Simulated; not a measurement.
# Sc4Al: further runs on a relaxed guess, part 3 of 3

The task, for Sc4Al: compute bands, density of states and charges, tighten the relaxation, test it by its phonons and see how the gap depends on the functional.

DFT PBE, scalar-relativistic, plane waves, PAW. Earlier steps stand in the parts before.

### Step 6. Phonons on a q mesh

The input, input.yaml:

```yaml
crystal:
  lattice:
    - [-3.5479676033, 3.5479676033, 2.235406861]
    - [3.5479676033, -3.5479676033, 2.235406861]
    - [3.5479676033, 3.5479676033, -2.235406861]
  atoms:
    - { symbol: Sc, position: [0.2001456496, 0.3917417853, 0.5918874349] }
    - { symbol: Sc, position: [0.6082582147, 0.2001456496, 0.8084038643] }
    - { symbol: Sc, position: [0.3917417853, 0.7998543504, 0.1915961357] }
    - { symbol: Sc, position: [0.7998543504, 0.6082582147, 0.4081125651] }
    - { symbol: Al, position: [0.0, 0.0, 0.0] }
basis:
  ecutwfc: 420
kpoints:
  mp_grid: { grid: [10, 10, 10] }
hamiltonian:
  xc: pbe
scf:
  occupations: { method: fermi_dirac, width: 0.15 }
output:
  eigenvalues: true
phonons:
  method: dfpt
  eigenvectors: true
  qmesh: [2, 2, 2]
  temperatures: { t_max: 1000, t_step: 100 }
  qpath:
    path:
      - [[0.0, 0.0, 0.0], [-0.5, 0.5, 0.0], [-0.5, 0.5, 0.5], [0.0, 0.0, 0.0], [-0.34924163, -0.34924163, 0.34924163]]
      - [[-0.65075837, 0.34924163, 0.65075837], [-0.5, 0.5, 0.5]]
      - [[-0.5, 0.5, 0.0], [-0.75, 0.25, 0.25], [-0.5, 0.0, 0.5], [0.0, 0.0, 0.0]]
    npoints: 8
```

Run with:

```
dft run input.yaml --threads 1 --pin off --max-ram 2560MiB --backend cpu --events-out ev --progress --plain --runs-dir out
```

Output:

```text
Warning: RAYON_NUM_THREADS=1 ignored (pool sized by the plan → 1); use --threads N
band count auto-derived: 30 (N_el = 47.0; filled up to band 24; 29 by the electrons, moments and atoms)
[... 9 set-up lines as earlier in the session ...]
Crystal: 5 atoms, lattice volume = 112.558 Å³
Basis set: ecut = 420 eV, 2219 PW (Γ), exchange–correlation on 80×80×80 points (8 copies of the dense FFT grid, shifted against one another)
Bands: 30, of which v1, the nominal top of the filled ones, is band 24 counted from 1 (23 counted from 0)
[... 1 set-up line as earlier in the session ...]
k-points: 144 of 1000
[... 8 set-up lines as earlier in the session ...]
SCF iter   1: F=—  HF=-9081.699305 eV  |F-HF|=—  |Δ(HF+E_count)|=         —  Δρ=2.29e-3  dr2=9.43e-3  ethr=1.77e-3  ⟨swp⟩=4.7  Hψ=39693  notcnv=0
automatic band count: the SCF goes on with 36 bands, as 30 were too few: they end inside the smearing window of the response
preconditioner: auto → Kerker (q_TF=auto, 2.359 Å⁻¹)  [metal: Δε(μ)=0.004 eV  Ē_g=3.636 eV  σ=0.150 eV  W_gap=0.01  n_scr=16 (ndim 8)  ℏωp=13.6 eV  f_vac=0.000  D(μ)=7.41/eV (n_scr^D=70)]
SCF iter   2: F=—  HF=-9081.697400 eV  |F-HF|=—  |Δ(HF+E_count)|=   1.90e-3  Δρ=1.29e-3  dr2=3.68e-3  ethr=2.01e-5  ⟨swp⟩=1.0  Hψ=6346  notcnv=0
SCF iter   3: F=—  HF=-9081.696863 eV  |F-HF|=—  |Δ(HF+E_count)|=   5.37e-4  Δρ=1.68e-4  dr2=5.37e-5  ethr=7.84e-6  ⟨swp⟩=2.0  Hψ=6248  notcnv=0
SCF iter   4: F=—  HF=-9081.696852 eV  |F-HF|=—  |Δ(HF+E_count)|=   1.09e-5  Δρ=5.40e-5  dr2=5.64e-6  ethr=1.14e-7  ⟨swp⟩=2.0  Hψ=6107  notcnv=0
SCF iter   5: F=—  HF=-9081.696851 eV  |F-HF|=—  |Δ(HF+E_count)|=   8.42e-7  Δρ=1.07e-5  dr2=1.80e-7  ethr=1.20e-8  ⟨swp⟩=2.0  Hψ=6226  notcnv=0
SCF iter   6: F=—  HF=-9081.696851 eV  |F-HF|=—  |Δ(HF+E_count)|=   3.92e-7  Δρ=2.52e-6  dr2=9.25e-9  ethr=3.83e-10  ⟨swp⟩=2.0  Hψ=6650  notcnv=0
SCF iter   7: F=—  HF=-9081.696851 eV  |F-HF|=—  |Δ(HF+E_count)|=  5.91e-10  Δρ=6.12e-7  dr2=4.98e-10  ethr=1.97e-11  ⟨swp⟩=2.0  Hψ=6496  notcnv=0
SCF iter   8: F=—  HF=-9081.696851 eV  |F-HF|=—  |Δ(HF+E_count)|=  8.55e-11  Δρ=1.68e-7  dr2=2.51e-11  ethr=1.06e-12  ⟨swp⟩=2.0  Hψ=8027  notcnv=0
SCF iter   9: F=-9081.696851 eV  HF=-9081.696851 eV  |F-HF|=5.46e-12  |Δ(HF+E_count)|=  7.28e-12  Δρ=3.65e-8  dr2=1.39e-12  ethr=1.00e-12  ⟨swp⟩=4.0  Hψ=16966  notcnv=0
SCF 1 converged in 9 iterations: F = -9081.696851 eV  dr2 = 1.39e-12
phonons: the bands overlap, so this run is a metal and interpolates without the dipole-dipole term. If the crystal is really an insulator or semiconductor, its LO-TO splitting is missing
NSCF: frozen V_eff on 144 k-points
NSCF: frozen V_eff on 282 k-points
DFPT response loops at q = (0, 0, 0) (fractional): preconditioner auto → Kerker (q_TF=auto, 2.359 Å⁻¹) (partly filled bands, converged f_vac=0.000); β = 1.00, the filter's whole step (`scf.mixing.beta` (0.50) is not read by the response loops under this deck's `scf.mixing.preconditioner`; to damp them name `kerker` or `kerker_dos`, under which they read `scf.mixing.beta`, and type it under 1.00, their step now; both keys bind the ground state too); Broyden in place of MSR1
the response loops of the zone centre start from zero, take more passes and end by a threshold: the memory limit or budget leaves too little room for the subspace of the ground state's own states beside the solves, or none could be made (phonons.method)
NSCF: frozen V_eff on 564 k-points
DFPT response loops at q = (0, 0, -0.5) (fractional): mixed as the last ones told, above
phonons.qmesh, q = [0.0000, 0.0000, -0.5000]: its response loops start from zero, take more passes and end by a threshold: the memory limit or budget leaves too little room for the subspace of the ground state's own states beside the solves, or none could be made (phonons.method)
```

Run time: 23 min. Hardware: 1 thread of AMD EPYC 9R45 (Zen 5), shared host.

Time ran out before the run ended; nothing from it is used below.

### Step 7. Phonons at the zone centre

input.yaml, as its differences from that of step 6:

```diff
@@ -24,9 +24 @@
   eigenvectors: true
-  qmesh: [2, 2, 2]
-  temperatures: { t_max: 1000, t_step: 100 }
-  qpath:
-    path:
-      - [[0.0, 0.0, 0.0], [-0.5, 0.5, 0.0], [-0.5, 0.5, 0.5], [0.0, 0.0, 0.0], [-0.34924163, -0.34924163, 0.34924163]]
-      - [[-0.65075837, 0.34924163, 0.65075837], [-0.5, 0.5, 0.5]]
-      - [[-0.5, 0.5, 0.0], [-0.75, 0.25, 0.25], [-0.5, 0.0, 0.5], [0.0, 0.0, 0.0]]
-    npoints: 8
```

Run with:

```
dft run input.yaml --threads 1 --pin off --max-ram 2560MiB --backend cpu --events-out ev --progress --plain --runs-dir out
```

Output:

```text
Warning: RAYON_NUM_THREADS=1 ignored (pool sized by the plan → 1); use --threads N
band count auto-derived: 30 (N_el = 47.0; filled up to band 24; 29 by the electrons, moments and atoms)
zone centre: on kpoints.mp_grid the ground state, and the responses unless they are solved on pairs of k-points, stand on 282 of the mesh's 1000 k-points, reduced under 2 symmetry operations, with k and −k counted as one. Each operation leaves every solved displacement unchanged or reverses it
[... 9 set-up lines as earlier in the session ...]
Crystal: 5 atoms, lattice volume = 112.558 Å³
Basis set: ecut = 420 eV, 2219 PW (Γ), exchange–correlation on 80×80×80 points (8 copies of the dense FFT grid, shifted against one another)
Bands: 30, of which v1, the nominal top of the filled ones, is band 24 counted from 1 (23 counted from 0)
[... 1 set-up line as earlier in the session ...]
k-points: 282 of 1000 (irreducible under 2 space group operations, time reversal used)
[... 8 set-up lines as earlier in the session ...]
SCF iter   1: F=—  HF=-9081.699301 eV  |F-HF|=—  |Δ(HF+E_count)|=         —  Δρ=2.29e-3  dr2=9.44e-3  ethr=1.77e-3  ⟨swp⟩=4.7  Hψ=77888  notcnv=0
automatic band count: the SCF goes on with 36 bands, as 30 were too few: they end inside the smearing window of the response
preconditioner: auto → Kerker (q_TF=auto, 2.359 Å⁻¹)  [metal: Δε(μ)=0.004 eV  Ē_g=3.636 eV  σ=0.150 eV  W_gap=0.01  n_scr=16 (ndim 8)  ℏωp=13.6 eV  f_vac=0.000  D(μ)=7.41/eV (n_scr^D=70)]
SCF iter   2: F=—  HF=-9081.697399 eV  |F-HF|=—  |Δ(HF+E_count)|=   1.90e-3  Δρ=1.29e-3  dr2=3.68e-3  ethr=2.01e-5  ⟨swp⟩=1.0  Hψ=12432  notcnv=0
SCF iter   3: F=—  HF=-9081.696863 eV  |F-HF|=—  |Δ(HF+E_count)|=   5.36e-4  Δρ=1.68e-4  dr2=5.38e-5  ethr=7.83e-6  ⟨swp⟩=2.0  Hψ=12245  notcnv=0
SCF iter   4: F=—  HF=-9081.696852 eV  |F-HF|=—  |Δ(HF+E_count)|=   1.12e-5  Δρ=5.38e-5  dr2=5.60e-6  ethr=1.14e-7  ⟨swp⟩=2.0  Hψ=11996  notcnv=0
SCF iter   5: F=—  HF=-9081.696851 eV  |F-HF|=—  |Δ(HF+E_count)|=   1.15e-6  Δρ=1.08e-5  dr2=1.81e-7  ethr=1.19e-8  ⟨swp⟩=2.0  Hψ=12184  notcnv=0
SCF iter   6: F=—  HF=-9081.696851 eV  |F-HF|=—  |Δ(HF+E_count)|=   7.17e-8  Δρ=2.56e-6  dr2=9.41e-9  ethr=3.85e-10  ⟨swp⟩=2.0  Hψ=13081  notcnv=0
SCF iter   7: F=—  HF=-9081.696851 eV  |F-HF|=—  |Δ(HF+E_count)|=  6.31e-10  Δρ=6.51e-7  dr2=5.47e-10  ethr=2.00e-11  ⟨swp⟩=2.2  Hψ=13583  notcnv=0
SCF iter   8: F=—  HF=-9081.696851 eV  |F-HF|=—  |Δ(HF+E_count)|=  1.00e-10  Δρ=1.69e-7  dr2=2.73e-11  ethr=1.16e-12  ⟨swp⟩=2.0  Hψ=15559  notcnv=0
SCF iter   9: F=-9081.696851 eV  HF=-9081.696851 eV  |F-HF|=0.00e0  |Δ(HF+E_count)|=  3.64e-12  Δρ=3.67e-8  dr2=1.40e-12  ethr=1.00e-12  ⟨swp⟩=4.0  Hψ=33272  notcnv=0
SCF 1 converged in 9 iterations: F = -9081.696851 eV  dr2 = 1.40e-12
DFPT response loops at Γ: preconditioner auto → Kerker (q_TF=auto, 2.359 Å⁻¹) (partly filled bands, converged f_vac=0.000); β = 1.00, the filter's whole step (`scf.mixing.beta` (0.50) is not read by the response loops under this deck's `scf.mixing.preconditioner`; to damp them name `kerker` or `kerker_dos`, under which they read `scf.mixing.beta`, and type it under 1.00, their step now; both keys bind the ground state too); Broyden in place of MSR1
the response loops of the zone centre start from zero, take more passes and end by a threshold: the memory limit or budget leaves too little room for the subspace of the ground state's own states beside the solves, or none could be made (phonons.method)
```

Run time: 7.9 min. Hardware: 1 thread of AMD EPYC 9R45 (Zen 5), shared host.

Time ran out before the run ended; nothing from it is used below.

### Step 8. Level of theory: PBEsol

The input, input.yaml:

```yaml
crystal:
  lattice:
    - [-3.5345512958, 3.5345512958, 2.2365015554]
    - [3.5345512958, -3.5345512958, 2.2365015554]
    - [3.5345512958, 3.5345512958, -2.2365015554]
  atoms:
    - { symbol: Sc, position: [0.1991412316, 0.3915541441, 0.5906953757] }
    - { symbol: Sc, position: [0.6084458559, 0.1991412316, 0.8075870876] }
    - { symbol: Sc, position: [0.3915541441, 0.8008587684, 0.1924129124] }
    - { symbol: Sc, position: [0.8008587684, 0.6084458559, 0.4093046243] }
    - { symbol: Al, position: [0.0, 0.0, 0.0] }
basis:
  ecutwfc: 420
kpoints:
  mp_grid: { grid: [10, 10, 10] }
  band_path:
    path:
      - [[0.0, 0.0, 0.0], [-0.5, 0.5, 0.0], [-0.5, 0.5, 0.5], [0.0, 0.0, 0.0], [-0.35009441, -0.35009441, 0.35009441]]
      - [[-0.64990559, 0.35009441, 0.64990559], [-0.5, 0.5, 0.5]]
      - [[-0.5, 0.5, 0.0], [-0.75, 0.25, 0.25], [-0.5, 0.0, 0.5], [0.0, 0.0, 0.0]]
    npoints: 14
hamiltonian:
  xc: pbesol
scf:
  occupations: { method: gaussian, width: 0.1 }
  n_extra_bands: 12
output:
  forces: true
  stress: true
  eigenvalues: true
  populations: true
  dos: { projected: true, de: 0.02, nscf_kmesh: { grid: [12, 12, 12] } }
  bader: true
  write_density: true
  write_potential: true
  elf: true
  volumetric_format: npy
```

Run with:

```
dft run input.yaml --threads 1 --pin off --max-ram 2560MiB --backend cpu --events-out ev --progress --plain --runs-dir out
```

Output:

```text
Warning: RAYON_NUM_THREADS=1 ignored (pool sized by the plan → 1); use --threads N
scf.n_extra_bands = 12 over 24 filled bands (N_el = 47.0): the run solves 36 bands
[... 4 set-up lines as earlier in the session ...]
Functional definition: PBEsol
  exchange = pbesol_x
  correlation = pbesol_c
Crystal: 5 atoms, lattice volume = 111.763 Å³
Basis set: ecut = 420 eV, 2163 PW (Γ), exchange–correlation on 80×80×80 points (8 copies of the dense FFT grid, shifted against one another)
Bands: 36, of which v1, the nominal top of the filled ones, is band 24 counted from 1 (23 counted from 0)
[... 2 set-up lines as earlier in the session ...]
k-points: 144 of 1000
[... 3 set-up lines as earlier in the session ...]
PAW frozen core: Sc, regenerated for the run's functional, and the local potential with it (the file was generated under x = pbe(κ = 0.804, μ = 0.2195149727645171), c = pbe(β = 0.06672455060314922))
PAW frozen core: Al, regenerated for the run's functional, and the local potential with it (the file was generated under x = pbe(κ = 0.804, μ = 0.2195149727645171), c = pbe(β = 0.06672455060314922))
[... 4 set-up lines as earlier in the session ...]
Functional: x = pbesol(κ = 0.804, μ = 0.12345679012345678), c = pbesol(β = 0.046)
SCF iter   1: F=—  HF=-8970.744342 eV  |F-HF|=—  |Δ(HF+E_count)|=         —  Δρ=4.68e-3  dr2=2.30e-2  ethr=1.77e-3  ⟨swp⟩=4.9  Hψ=21451  notcnv=0
preconditioner: auto → Kerker (q_TF=auto, 2.362 Å⁻¹)  [metal: Δε(μ)=0.007 eV  Ē_g=3.677 eV  σ=0.100 eV  W_gap=0.04  n_scr=16 (ndim 8)  ℏωp=13.6 eV  f_vac=0.000  D(μ)=8.02/eV (n_scr^D=90)]
SCF iter   2: F=—  HF=-8970.737615 eV  |F-HF|=—  |Δ(HF+E_count)|=   6.73e-3  Δρ=2.10e-3  dr2=5.29e-3  ethr=4.89e-5  ⟨swp⟩=2.4  Hψ=8629  notcnv=0
SCF iter   3: F=—  HF=-8970.736331 eV  |F-HF|=—  |Δ(HF+E_count)|=   1.28e-3  Δρ=4.05e-4  dr2=2.86e-4  ethr=1.13e-5  ⟨swp⟩=3.0  Hψ=8074  notcnv=0
SCF iter   4: F=—  HF=-8970.736280 eV  |F-HF|=—  |Δ(HF+E_count)|=   5.09e-5  Δρ=7.40e-5  dr2=1.13e-5  ethr=6.08e-7  ⟨swp⟩=2.0  Hψ=5440  notcnv=0
SCF iter   5: F=—  HF=-8970.736266 eV  |F-HF|=—  |Δ(HF+E_count)|=   1.42e-5  Δρ=1.54e-5  dr2=2.16e-7  ethr=2.41e-8  ⟨swp⟩=2.0  Hψ=5518  notcnv=0
SCF iter   6: F=-8970.736266 eV  HF=-8970.736266 eV  |F-HF|=5.75e-9  |Δ(HF+E_count)|=   1.15e-8  Δρ=4.27e-6  dr2=1.82e-8  ethr=2.13e-10  ⟨swp⟩=10.2  Hψ=27467  notcnv=0
SCF 1 converged in 6 iterations: F = -8970.736266 eV  dr2 = 1.82e-8
NSCF: frozen V_eff on 115 k-points
NSCF: frozen V_eff on 242 k-points
SCF converged after 6 iterations
Free energy (F): -8970.736266 eV
Harris-Foulkes:  -8970.736266 eV  (|F-HF|=5.75e-9)
Internal energy: -8970.695789 eV  (E = F + TS)
E sigma→0 (E₀):  -8970.716027 eV
Entropy (-TS):   -0.040477 eV (-8.095 meV/atom)
Fermi energy:    9.187092 eV
--- Per-component energies (eV) ---
  E_band       = -653.861465
  E_kinetic    = 1064.806886
  E_local      = -3559.302178  (includes V_loc(G=0)·N_el)
  E_nonlocal   = 348.868068
  E_hartree    = 1251.014946
  E_xc         = -451.592092
  E_vxc        = -541.850956  (∫ρ·V_xc dr)
  E_paw        = -4183.508707  (= ΣΔE_a)
  E_vpaw       = -468.416651  (= ΣTr[D̂ρ^β])
  E_aug_tail   = 0.000038  (compensation charges beyond the density's cutoff)
  E_ewald      = -3441.517990
  E_core_change = 0.535239  (= ΣΔE_core)
  E_smearing   = -0.040477  (= −TS)
  E_closure    = 0.000000  (closes the sum)
  Σ components = -8970.736266   (vs F -8970.736266, Δ=0.00e0)
--- Forces (eV/Å), atoms counted from 1 ---
  atom   1  Sc     0.01025945    -0.00969032     0.00000000
  atom   2  Sc    -0.00969032    -0.01025945     0.00000000
  atom   3  Sc     0.00969032     0.01025945     0.00000000
  atom   4  Sc    -0.01025945     0.00969032    -0.00000000
  atom   5  Al     0.00000000     0.00000000     0.00000000
  max |Σ_I F_I| component: 3.47e-18 eV/Å
--- Stress (GPa, compression-positive) ---
       -2.301308       0.000001       0.000000
       -0.000001      -2.301308       0.000000
        0.000000       0.000000      -2.262340
  P = ⅓ Tr σ = -2.2883 GPa (-22.883 kbar)
--- Band table (eV; the first three rows and the last of 144) ---
  k-point 0: bands = ["-39.9020", "-39.8204", "-39.8083", "-39.8083", "-18.7757", "-18.7064", "-18.6751", "-18.6751", "-18.6421", "-18.6421", "-18.6224", "-18.5435", "-18.4754", "-18.4145", "-18.3861", "-18.3861", "2.7103", "7.5698", "7.5698", "7.6288", "8.2311", "8.7884", "9.1446", "9.1446", "9.2422", "9.7710", "9.7710", "10.2577", "10.4182", "11.6123", "11.6123", "11.9881", "11.9881", "12.1944", "12.3032", "12.4514"]
  k-point 1: bands = ["-39.9003", "-39.8231", "-39.8082", "-39.8074", "-18.7726", "-18.7133", "-18.6896", "-18.6752", "-18.6453", "-18.6303", "-18.6053", "-18.5391", "-18.4772", "-18.4168", "-18.3942", "-18.3856", "2.7713", "7.0726", "7.5796", "8.0105", "8.2621", "8.6154", "9.1746", "9.2002", "9.2762", "9.7620", "9.8426", "10.2559", "10.4613", "11.5394", "11.6098", "11.8911", "11.9570", "12.1740", "12.3667", "12.4962"]
  k-point 2: bands = ["-39.8955", "-39.8298", "-39.8079", "-39.8059", "-18.7699", "-18.7184", "-18.7127", "-18.6756", "-18.6501", "-18.6070", "-18.5748", "-18.5292", "-18.4822", "-18.4237", "-18.4172", "-18.3845", "2.9483", "6.4899", "7.6065", "8.1481", "8.3505", "8.4834", "9.1162", "9.2785", "9.3684", "9.7429", "9.9942", "10.2773", "10.5848", "11.3687", "11.6046", "11.7872", "11.8597", "12.0561", "12.5162", "12.5885"]
  k-point 143: bands = ["-39.8487", "-39.8487", "-39.8352", "-39.8069", "-18.8201", "-18.7021", "-18.6768", "-18.6595", "-18.6595", "-18.5569", "-18.5043", "-18.5043", "-18.4772", "-18.4772", "-18.4678", "-18.4431", "4.2973", "6.1716", "6.1716", "7.1380", "7.8887", "8.8782", "8.9119", "9.2384", "10.0319", "10.0319", "10.2766", "10.2766", "10.2905", "10.7185", "11.4349", "11.9698", "11.9698", "12.1799", "12.2948", "12.4089"]
--- Löwdin populations: 5 sites ---
  site symbol       q [e]
     0     Sc     10.6794
     1     Sc     10.6794
     2     Sc     10.6794
     3     Sc     10.6794
     4     Al      3.9312
  spilling = 0.007470 (of n_electrons = 47.000000)
--- Bader charges: 5 sites ---
  site symbol  charge [e]  shift [e] shared [e]
     0     Sc      0.4954     0.0000     0.4684
     1     Sc      0.4954     0.0000     0.4684
     2     Sc      0.4954     0.0000     0.4684
     3     Sc      0.4954     0.0000     0.4684
     4     Al     -1.8736     0.0000    -1.8736
  maxima off the nuclei: 2, with 0.1080 electrons
  on the straight line to a nucleus their density falls by 1.9e-3 of itself; PAW files or a low cutoff
  can make one that falls by little (a run on other files and one at a higher cutoff tell): if they did, read the shared
  charge, to which what the maxima have on the atom's side is counted
  estimated error of the sums over rays = 7.2e-4 e
```

Run time: 54 s. Hardware: 1 thread of AMD EPYC 9R45 (Zen 5), shared host; peak memory 0.91 GiB.

By site:

| atom | Löwdin electrons |
| --- | --- |
| Sc1 | 10.68 |
| Sc2 | 10.68 |
| Sc3 | 10.68 |
| Sc4 | 10.68 |
| Al5 | 3.93 |

The Löwdin counts miss 0.35 of the 47 electrons, which the atomic orbitals do not span, so they are no charges.

bands.tsv at the labelled points (eV, zero at the Fermi level; the bands nearest the Fermi level):

```
point  band 20  band 21  band 22  band 23  band 24  band 25  band 26  band 27
    Γ    -1.56    -0.96    -0.40    -0.04    -0.04     0.06     0.58     0.58
    X    -1.36    -0.48    -0.43    -0.37    -0.18     0.47     0.60     0.94
    M    -2.05    -1.30    -0.31    -0.28     0.05     0.84     0.84     1.09
    Γ    -1.56    -0.96    -0.40    -0.04    -0.04     0.06     0.58     0.58
    Z    -2.37    -1.67    -0.36    -0.04     0.14     0.14     0.53     0.91
   Z0    -2.37    -1.67    -0.36    -0.04     0.14     0.14     0.53     0.91
    M    -2.05    -1.30    -0.31    -0.28     0.05     0.84     0.84     1.09
    X    -1.36    -0.48    -0.43    -0.37    -0.18     0.47     0.60     0.94
    P    -2.31    -0.53    -0.43    -0.43     0.24     0.55     0.55     0.69
    N    -1.69    -1.01    -0.58    -0.15     0.11     0.34     0.44     0.96
    Γ    -1.56    -0.96    -0.40    -0.04    -0.04     0.06     0.58     0.58
```

States per cell in windows of 1 eV, from dos.tsv and pdos.tsv (zero at the Fermi level):

```csv
from,to,total,Sc 4s,Sc 3d,Al 3p
-6,-5,1.17,0.50,0.10,0.03
-5,-4,0.67,0.13,0.13,0.01
-4,-3,0.98,0.45,0.15,0.29
-3,-2,2.08,0.62,0.60,0.67
-2,-1,3.51,0.67,1.80,0.91
-1,0,6.39,0.46,4.89,0.72
0,1,6.71,0.19,5.66,0.34
1,2,6.18,0.17,5.46,0.18
```

The solved bands begin to run out at 3.0 eV, so nothing above is shown.

Below -6 eV lie 32 or so more states.

The maps below are laid out on this run's own conventional cell (a, b, c = 7.069, 7.069, 4.473 Å).

Density in a lattice plane of the grid's cell (edges 7.07 and 7.07 Å, at 0.000 of the third edge), which holds Sc and Al.

Ten even steps from '0' (0.06 e/Å³) to '9' (7.34 e/Å³):
```
000000000000000000000000
000000001221000000000000
000000015874100000000000
000000027996100000000000
000000015874100000000000
000000001221000000232100
000000000000000002688400
000000000000000003899510
000000000000000001576300
000011100000000000111000
000367510000000000000000
001599830000000000000000
000488620000000000000000
000123200000012210000000
000000000000147851000000
000000000000169972000000
000000000000147851000000
000000000000012210000000
000000000000000000000000
000000000000000000000000
```
Columns run along the first of these edges and rows up along the second, over one cell in 24 and 20 even steps from the bottom left corner. Atoms in the plane (fractional): Sc at (0.39, 0.80), Sc at (0.20, 0.39), Sc at (0.80, 0.61), Sc at (0.61, 0.20), Al at (0.00, 0.00).

ELF in the same plane.

Ten even steps from '0' (0.06) to '9' (0.74):
```
003786200010135677789830
357873026885114898888975
899861179679613798666788
888741188118812674212357
678751179779612421111003
368874126885102104899610
268986310100011028856940
256543321111231029703960
242111001234542017988940
310378620135553102687301
204988971024543210011124
206930792013211112334565
204965882011000101368986
301699840120158862147886
630011112421697797115787
875321247621881188114788
888766689731697697116899
357988889841158862037875
003898777653101000268730
410798632123332123689701
```
Columns run along the first of these edges and rows up along the second, over one cell in 24 and 20 even steps from the bottom left corner. Atoms in the plane (fractional): Sc at (0.39, 0.80), Sc at (0.20, 0.39), Sc at (0.80, 0.61), Sc at (0.61, 0.20), Al at (0.00, 0.00).

Both are smooth fields of the valence electrons: close to the nuclei they are not physical.

Outside the cores ELF peaks at 0.73 beside Al, off the lines to its neighbours, 1.2 Å from Al; 0.73 between the atoms, 1.9 Å from Sc.

### Step 9. Comparison of the levels of theory

| level | gap (eV) | pressure (GPa) | CPU time | against the first |
| --- | --- | --- | --- | --- |
| PBE | 0.00 | 0.0 | 55 s | × 1 |
| PBEsol | 0.00 | -2.3 | 54 s | × 0.99 |

All at the geometry relaxed with the first.

### Step 10. Summary of results

What follows sums up all 3 parts.

| quantity | value |
| --- | --- |
| gap | none (metal) |
| states at the Fermi level | 8.42 per eV per cell |
| gap (PBEsol) | none (metal) |
| states at the Fermi level (PBEsol) | 8.39 per eV per cell |

What this shows: Bands cross the Fermi level: a metal at this level of theory. Of the projected weight within 0.25 eV of the Fermi level, the largest part is Sc 3d (90 %). All levels find a metal. At this fixed cell PBEsol gives -2.3 GPa, so it would relax to a smaller volume.
